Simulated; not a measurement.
# InP3: Hf on a In site

Aim: put Hf on a In site into a supercell of InP3 (R-3m host), relax it, and see where its spin, its levels and any extra charge sit.

Method: DFT PBE, scalar-relativistic, plane waves, PAW.

2 further runs of the same task are left out: 2 that didn't finish.

## (1) Starting point

Symmetry: R-3m, No. 166, trigonal system. The conventional cell has a = 7.449 Å, b = 7.449 Å, c = 9.885 Å, α = 90.00°, β = 90.00°, γ = 120.00°. In (site symmetry 3m) is surrounded by 6 P at 2.64 to 2.90 Å. Around P (site symmetry m) lie 2 P at 2.20 Å and 2 In at 2.64 to 2.90 Å.

Structure file:

```xyz
64
Lattice="7.4490 4.3007 6.5900 -7.4490 4.3007 6.5900 0.0000 -8.6014 6.5900" Properties=species:S:1:pos:R:3 pbc="T T T"
In    0.0000    0.0000    2.7233
In    0.0000   -4.3007    6.0183
In   -3.7245    2.1503    6.0183
In   -3.7245   -2.1503    9.3133
In    3.7245    2.1503    6.0183
In    3.7245   -2.1503    9.3133
In    0.0000    4.3007    9.3133
In    0.0000    0.0000   12.6083
In    0.0000    0.0000    7.1617
In    0.0000   -4.3007   10.4567
In   -3.7245    2.1503   10.4567
In   -3.7245   -2.1503   13.7517
In    3.7245    2.1503   10.4567
In    3.7245   -2.1503   13.7517
In    0.0000    4.3007   13.7517
In    0.0000    0.0000   17.0467
P     2.0667   -1.1932    6.0430
P     2.0667   -5.4939    9.3380
P    -1.6578    0.9571    9.3380
P    -1.6578   -3.3436   12.6330
P     5.7912    0.9571    9.3380
P     5.7912   -3.3436   12.6330
P     2.0667    3.1075   12.6330
P     2.0667   -1.1932   15.9280
P     0.0000    2.3864    6.0430
P     0.0000   -1.9142    9.3380
P    -3.7245    4.5368    9.3380
P    -3.7245    0.2361   12.6330
P     3.7245    4.5368    9.3380
P     3.7245    0.2361   12.6330
P     0.0000    6.6871   12.6330
P     0.0000    2.3864   15.9280
P    -2.0667   -1.1932    6.0430
P    -2.0667   -5.4939    9.3380
P    -5.7912    0.9571    9.3380
P    -5.7912   -3.3436   12.6330
P     1.6578    0.9571    9.3380
P     1.6578   -3.3436   12.6330
P    -2.0667    3.1075   12.6330
P    -2.0667   -1.1932   15.9280
P    -2.0667    1.1932    3.8420
P    -2.0667   -3.1075    7.1370
P    -5.7912    3.3436    7.1370
P    -5.7912   -0.9571   10.4320
P     1.6578    3.3436    7.1370
P     1.6578   -0.9571   10.4320
P    -2.0667    5.4939   10.4320
P    -2.0667    1.1932   13.7270
P     2.0667    1.1932    3.8420
P     2.0667   -3.1075    7.1370
P    -1.6578    3.3436    7.1370
P    -1.6578   -0.9571   10.4320
P     5.7912    3.3436    7.1370
P     5.7912   -0.9571   10.4320
P     2.0667    5.4939   10.4320
P     2.0667    1.1932   13.7270
P     0.0000   -2.3864    3.8420
P     0.0000   -6.6871    7.1370
P    -3.7245   -0.2361    7.1370
P    -3.7245   -4.5368   10.4320
P     3.7245   -0.2361    7.1370
P     3.7245   -4.5368   10.4320
P     0.0000    1.9142   10.4320
P     0.0000   -2.3864   13.7270
```

The runs take a perfect supercell of 64 atoms; the defect goes to fractional position (0.138, 0.138, 0.138).

## (2) The perfect supercell

Contents of input.yaml:

```yaml
crystal:
  lattice:
    - [7.449, 4.300682, 6.59]
    - [-7.449, 4.300682, 6.59]
    - [0.0, -8.601364, 6.59]
  atoms:
    - { symbol: In, position: [0.13775, 0.13775, 0.13775] }
    - { symbol: In, position: [0.13775, 0.13775, 0.63775] }
    - { symbol: In, position: [0.13775, 0.63775, 0.13775] }
    - { symbol: In, position: [0.13775, 0.63775, 0.63775] }
    - { symbol: In, position: [0.63775, 0.13775, 0.13775] }
    - { symbol: In, position: [0.63775, 0.13775, 0.63775] }
    - { symbol: In, position: [0.63775, 0.63775, 0.13775] }
    - { symbol: In, position: [0.63775, 0.63775, 0.63775] }
    - { symbol: In, position: [0.36225, 0.36225, 0.36225] }
    - { symbol: In, position: [0.36225, 0.36225, 0.86225] }
    - { symbol: In, position: [0.36225, 0.86225, 0.36225] }
    - { symbol: In, position: [0.36225, 0.86225, 0.86225] }
    - { symbol: In, position: [0.86225, 0.36225, 0.36225] }
    - { symbol: In, position: [0.86225, 0.36225, 0.86225] }
    - { symbol: In, position: [0.86225, 0.86225, 0.36225] }
    - { symbol: In, position: [0.86225, 0.86225, 0.86225] }
    - { symbol: P, position: [0.39815, 0.1207, 0.39815] }
    - { symbol: P, position: [0.39815, 0.1207, 0.89815] }
    - { symbol: P, position: [0.39815, 0.6207, 0.39815] }
    - { symbol: P, position: [0.39815, 0.6207, 0.89815] }
    - { symbol: P, position: [0.89815, 0.1207, 0.39815] }
    - { symbol: P, position: [0.89815, 0.1207, 0.89815] }
    - { symbol: P, position: [0.89815, 0.6207, 0.39815] }
    - { symbol: P, position: [0.89815, 0.6207, 0.89815] }
    - { symbol: P, position: [0.39815, 0.39815, 0.1207] }
    - { symbol: P, position: [0.39815, 0.39815, 0.6207] }
    - { symbol: P, position: [0.39815, 0.89815, 0.1207] }
    - { symbol: P, position: [0.39815, 0.89815, 0.6207] }
    - { symbol: P, position: [0.89815, 0.39815, 0.1207] }
    - { symbol: P, position: [0.89815, 0.39815, 0.6207] }
    - { symbol: P, position: [0.89815, 0.89815, 0.1207] }
    - { symbol: P, position: [0.89815, 0.89815, 0.6207] }
    - { symbol: P, position: [0.1207, 0.39815, 0.39815] }
    - { symbol: P, position: [0.1207, 0.39815, 0.89815] }
    - { symbol: P, position: [0.1207, 0.89815, 0.39815] }
    - { symbol: P, position: [0.1207, 0.89815, 0.89815] }
    - { symbol: P, position: [0.6207, 0.39815, 0.39815] }
    - { symbol: P, position: [0.6207, 0.39815, 0.89815] }
    - { symbol: P, position: [0.6207, 0.89815, 0.39815] }
    - { symbol: P, position: [0.6207, 0.89815, 0.89815] }
    - { symbol: P, position: [0.10185, 0.3793, 0.10185] }
    - { symbol: P, position: [0.10185, 0.3793, 0.60185] }
    - { symbol: P, position: [0.10185, 0.8793, 0.10185] }
    - { symbol: P, position: [0.10185, 0.8793, 0.60185] }
    - { symbol: P, position: [0.60185, 0.3793, 0.10185] }
    - { symbol: P, position: [0.60185, 0.3793, 0.60185] }
    - { symbol: P, position: [0.60185, 0.8793, 0.10185] }
    - { symbol: P, position: [0.60185, 0.8793, 0.60185] }
    - { symbol: P, position: [0.3793, 0.10185, 0.10185] }
    - { symbol: P, position: [0.3793, 0.10185, 0.60185] }
    - { symbol: P, position: [0.3793, 0.60185, 0.10185] }
    - { symbol: P, position: [0.3793, 0.60185, 0.60185] }
    - { symbol: P, position: [0.8793, 0.10185, 0.10185] }
    - { symbol: P, position: [0.8793, 0.10185, 0.60185] }
    - { symbol: P, position: [0.8793, 0.60185, 0.10185] }
    - { symbol: P, position: [0.8793, 0.60185, 0.60185] }
    - { symbol: P, position: [0.10185, 0.10185, 0.3793] }
    - { symbol: P, position: [0.10185, 0.10185, 0.8793] }
    - { symbol: P, position: [0.10185, 0.60185, 0.3793] }
    - { symbol: P, position: [0.10185, 0.60185, 0.8793] }
    - { symbol: P, position: [0.60185, 0.10185, 0.3793] }
    - { symbol: P, position: [0.60185, 0.10185, 0.8793] }
    - { symbol: P, position: [0.60185, 0.60185, 0.3793] }
    - { symbol: P, position: [0.60185, 0.60185, 0.8793] }
basis:
  ecutwfc: 420
  fft_grid_basis: typed
kpoints:
  mp_grid: { grid: [3, 3, 3] }
hamiltonian:
  xc: pbe
  pseudopotentials: { kind: paw }
scf:
  occupations: { method: gaussian, width: 0.05 }
output:
  forces: true
  stress: false
  eigenvalues: true
  bader: false
  write_density: true
  volumetric_format: npy
```

Launch:

```
dft run input.yaml --threads 8 --pin off --max-ram 16384MiB --backend cpu --events-out ev --progress --plain --runs-dir out
```

What it wrote, cut to the lines that bear on the results:

```text
Warning: RAYON_NUM_THREADS=8 ignored (pool sized by the plan → 8); use --threads N
[...]
Pseudopotentials: kind: paw
Pseudopotential: In, paw, valence charge 13, recommended cutoff 420 eV (normal), In.paw
Pseudopotential: P, paw, valence charge 5, recommended cutoff 420 eV (normal), P.paw
Functional definition: PBE
[...]
Crystal: 64 atoms, lattice volume = 1266.695 Å³
Basis set: ecut = 420 eV, 24701 PW (Γ), exchange–correlation on 150×150×150 points (8 copies of the dense FFT grid, shifted against one another)
Bands: 288, of which v1, the nominal top of the filled ones, is band 224 counted from 1 (223 counted from 0)
Symmetry: 96 space group operations
Space group: R-3m (ITA 166), of the structure as read, at distance tolerance 1.1e-4 Å
k-points: 6 of 27
[...]
SCF iter   1: F=—  HF=-125843.134685 eV  |F-HF|=—  |Δ(HF+E_count)|=         —  Δρ=2.22e-3  dr2=7.65e-2  ethr=1.77e-3  ⟨swp⟩=7.8  Hψ=8034  notcnv=0  defer=148
[...]
SCF iter   7: F=-125843.130270 eV  HF=-125843.130270 eV  |F-HF|=1.90e-8  |Δ(HF+E_count)|=   3.31e-7  Δρ=1.50e-6  dr2=3.59e-8  ethr=2.23e-11  ⟨swp⟩=13.2  Hψ=7147  notcnv=0
[...]
SCF converged after 7 iterations
Free energy (F): -125843.130270 eV
[...]
E sigma→0 (E₀):  -125843.125340 eV
Entropy (-TS):   -0.009859 eV (-0.154 meV/atom)
Fermi energy:    8.440730 eV
[...]
--- Forces (eV/Å), atoms counted from 1 ---
  atom   1  In    -0.00000000     0.00000000    -0.12320718
  atom   2  In    -0.00000000     0.00000000    -0.12320718
  atom   3  In    -0.00000000     0.00000000    -0.12320718
  atom   4  In    -0.00000000     0.00000000    -0.12320718
  atom   5  In    -0.00000000     0.00000000    -0.12320718
  atom   6  In    -0.00000000     0.00000000    -0.12320718
  atom   7  In    -0.00000000     0.00000000    -0.12320718
  atom   8  In    -0.00000000     0.00000000    -0.12320718
[...]
--- Band table (eV; the first three rows and the last of 6) ---
[...]
```

It took 21 s on 8 threads of Arm Neoverse V2, shared host; peak memory 10 GiB.

## (3) Relaxing the defect cell

Atoms within 3.2 Å of the site are nudged at random by about 0.03 Å, and the nearest get small starting moments, so that symmetry and spin can break.

input.yaml, as its differences from that of step 2:

```diff
@@ -6,3 +6,3 @@
   atoms:
-    - { symbol: In, position: [0.13775, 0.13775, 0.13775] }
+    - { symbol: Hf, position: [0.1430974769, 0.1331517616, 0.13880535], spin: 0.5 }
     - { symbol: In, position: [0.13775, 0.13775, 0.63775] }
@@ -46,5 +46,5 @@
     - { symbol: P, position: [0.6207, 0.89815, 0.89815] }
-    - { symbol: P, position: [0.10185, 0.3793, 0.10185] }
+    - { symbol: P, position: [0.0990316973, 0.3756443107, 0.1001295417], spin: 0.5 }
     - { symbol: P, position: [0.10185, 0.3793, 0.60185] }
-    - { symbol: P, position: [0.10185, 0.8793, 0.10185] }
+    - { symbol: P, position: [0.1071284579, 0.8792402002, 0.1026007919] }
     - { symbol: P, position: [0.10185, 0.8793, 0.60185] }
@@ -54,3 +54,3 @@
     - { symbol: P, position: [0.60185, 0.8793, 0.60185] }
-    - { symbol: P, position: [0.3793, 0.10185, 0.10185] }
+    - { symbol: P, position: [0.3772616955, 0.0980161284, 0.1025929696], spin: 0.5 }
     - { symbol: P, position: [0.3793, 0.10185, 0.60185] }
@@ -58,3 +58,3 @@
     - { symbol: P, position: [0.3793, 0.60185, 0.60185] }
-    - { symbol: P, position: [0.8793, 0.10185, 0.10185] }
+    - { symbol: P, position: [0.8796655981, 0.0989999155, 0.1008756854] }
     - { symbol: P, position: [0.8793, 0.10185, 0.60185] }
@@ -62,4 +62,4 @@
     - { symbol: P, position: [0.8793, 0.60185, 0.60185] }
-    - { symbol: P, position: [0.10185, 0.10185, 0.3793] }
-    - { symbol: P, position: [0.10185, 0.10185, 0.8793] }
+    - { symbol: P, position: [0.1010360346, 0.0982960973, 0.3795796129], spin: 0.5 }
+    - { symbol: P, position: [0.1020841006, 0.1040012048, 0.8824539362] }
     - { symbol: P, position: [0.10185, 0.60185, 0.3793] }
@@ -70,2 +70,4 @@
     - { symbol: P, position: [0.60185, 0.60185, 0.8793] }
+magnetization:
+  spin_polarized: true
 basis:
@@ -83,5 +85,10 @@
   stress: false
-  eigenvalues: true
+  eigenvalues: false
   bader: false
-  write_density: true
+  write_density: false
   volumetric_format: npy
+  populations: true
+relax:
+  adjacent_minimum: "off"
+  max_steps: 30
+  f_tol: 0.05
```

Launch:

```
dft run input.yaml --threads 8 --pin off --max-ram 16384MiB --backend cpu --events-out ev --progress --plain --runs-dir out
```

What it wrote, cut to the lines that bear on the results:

```text
settings of this run that can trade accuracy for cost: output.eigenvalues: false. Do not mix this run's numbers with those of runs without the same settings; the input reference describes each key
Warning: RAYON_NUM_THREADS=8 ignored (pool sized by the plan → 8); use --threads N
[...]
[... 1 set-up line as earlier in the session ...]
Pseudopotential: Hf, paw, valence charge 26, recommended cutoff 420 eV (normal), Hf.paw
[... 3 set-up lines as earlier in the session ...]
[...]
Crystal: 64 atoms, lattice volume = 1266.695 Å³
Basis set: ecut = 420 eV, 24701 PW (Γ), exchange–correlation on 150×150×150 points (8 copies of the dense FFT grid, shifted against one another)
Bands: 296, of which v1, the nominal top of the filled ones, is band 231 counted from 1 (230 counted from 0)
Symmetry: 1 space group operations
Space group: P1 (ITA 1), of the structure as read, at distance tolerance 1.1e-4 Å
[...]
WARN: the starting moments were not kept: the SCF closed with an absolute magnetisation of 1.4e-4 μB, where they sum to 2 μB in size (4 sites). That is at most 0.1 of that sum. Measured as dr2_m measures the in/out step, that magnetisation stands 1.6e-10 eV from none, at or under the [...]
    36      P      4.9855     0.0000
    37      P      4.9853    -0.0000
    38      P      4.9853    -0.0000
    39      P      4.9848     0.0000
    40      P      5.0801    -0.0000
    41      P      4.9791    -0.0000
    42      P      4.9891     0.0000
    43      P      4.9913    -0.0000
    44      P      4.9791    -0.0000
    45      P      4.9790     0.0000
    46      P      4.9912    -0.0000
    47      P      4.9745     0.0000
    48      P      5.0801    -0.0000
    49      P      4.9792     0.0000
    50      P      4.9791     0.0000
    51      P      4.9789     0.0000
    52      P      4.9892     0.0000
    53      P      4.9912    -0.0000
    54      P      4.9913    -0.0000
    55      P      4.9746     0.0000
    56      P      5.0801    -0.0000
    57      P      4.9892     0.0000
    58      P      4.9791     0.0000
    59      P      4.9913    -0.0000
    60      P      4.9792     0.0000
    61      P      4.9912    -0.0000
    62      P      4.9789     0.0000
    63      P      4.9746     0.0000
  spilling = 0.007130 (of n_electrons = 461.000000)
settings of this run that can trade accuracy for cost: output.eigenvalues: false. Do not mix this run's numbers with those of runs without the same settings; the input reference describes each key
```

Wall time 36 min (8 threads of Arm Neoverse V2, shared host); peak memory 11 GiB.

```tsv
step	energy from step 1 (eV)	largest force component (eV/Å)
1	0.000	0.920
2	-0.244	0.532
3	-0.366	0.328
4	-0.469	0.407
5	-0.534	0.251
6	-0.523	0.306
7	-0.576	0.056
8	-0.578	0.029
```

(Continued in part 2 of 2.)
